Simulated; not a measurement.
# The first electron to leave Mo¹³⁺

Mo¹³⁺ stands in [Ar] 3d10 4s1. From which sub-shell is an electron easiest to take? Each removal is a run of its own. The parent's configuration is the lowest that an earlier search found at this level.

Method: non-relativistic Kohn-Sham, PBE, spin-polarised, spherical densities, point nucleus; open shells are filled with parallel spins first. Code: a radial shooting solver on a logarithmic mesh, Libxc functionals.

4 further runs of the same task are left out: 1 that didn't finish, 3 set aside as unsound or not needed.

## Step 1: The system

* element: molybdenum (Z = 42)
* charge: +13
* electrons: 29
* configuration: [Ar] 3d10 4s1

The outer shells:

Mo¹³⁺
```
[Ar] core
3d [↑↓][↑↓][↑↓][↑↓][↑↓]
4s [↑ ]
```

## Step 2: The parent, Mo¹³⁺

From an earlier run at this level the parent has E = -3920.337027 hartree and these outer levels (eV):

| level | occupation | energy (eV) |
| --- | --- | --- |
| 3s up | 1 | -720.67 |
| 3s down | 1 | -720.16 |
| 3p up | 3 | -639.42 |
| 3p down | 3 | -638.90 |
| 3d up | 5 | -490.91 |
| 3d down | 5 | -490.40 |
| 4s up | 1 | -288.33 |
| 4s down | 0 | -285.22 |

## Step 3: Remove 4s: [Ar] 3d10

The run's settings:

```text
Z 42
configuration [Ar] 3d10
relativity non-relativistic
functional pbe,pbe
spin polarised
nucleus point
```

## Step 4: Remove 3d: [Ar] 3d9 4s1

The run's settings:

```text
Z 42
configuration [Ar] 3d9 4s1
relativity non-relativistic
functional pbe,pbe
spin polarised
nucleus point
```

## Step 5: Remove 3p: [Ne] 3s2 3p5 3d10 4s1

The run's settings:

```text
Z 42
configuration [Ne] 3s2 3p5 3d10 4s1
relativity non-relativistic
functional pbe,pbe
spin polarised
nucleus point
```

## Step 6: Remove 3s: [Ne] 3s1 3p6 3d10 4s1

The run's settings:

```text
Z 42
configuration [Ne] 3s1 3p6 3d10 4s1
relativity non-relativistic
functional pbe,pbe
spin polarised
nucleus point
```

**Question.** What will these runs give? Wanted: for each run, case; final configuration; Δ-SCF; −ε of the level emptied.

The runs gave:

| case | final configuration | Δ-SCF (eV) | −ε of the level emptied (eV) |
| --- | --- | --- | --- |
| remove 4s | [Ar] 3d10 | 299.06 | 288.33 |
| remove 3d | [Ar] 3d9 4s1 | 515.30 | 490.40 |
| remove 3p | [Ne] 3s2 3p5 3d10 4s1 | 662.52 | 638.90 |
| remove 3s | [Ne] 3s1 3p6 3d10 4s1 | 743.47 | 720.16 |

The 4s electron leaves first, at 299.06 eV; the next cheapest, 3d, costs 515.30 eV. 4s is also the highest occupied level of the parent. NIST lists 302.60 eV (measured), between the same two configurations. Relativity is left out here, which matters for elements this heavy.

**Sources of the measured values.**

From NIST: ionisation energy of Mo¹³⁺ 302.6 ± 0.04 eV.

Run times: 5 timed runs behind this needed 0.11 to 0.13 s of wall time each (median 0.13 s), on one thread (processor not recorded).
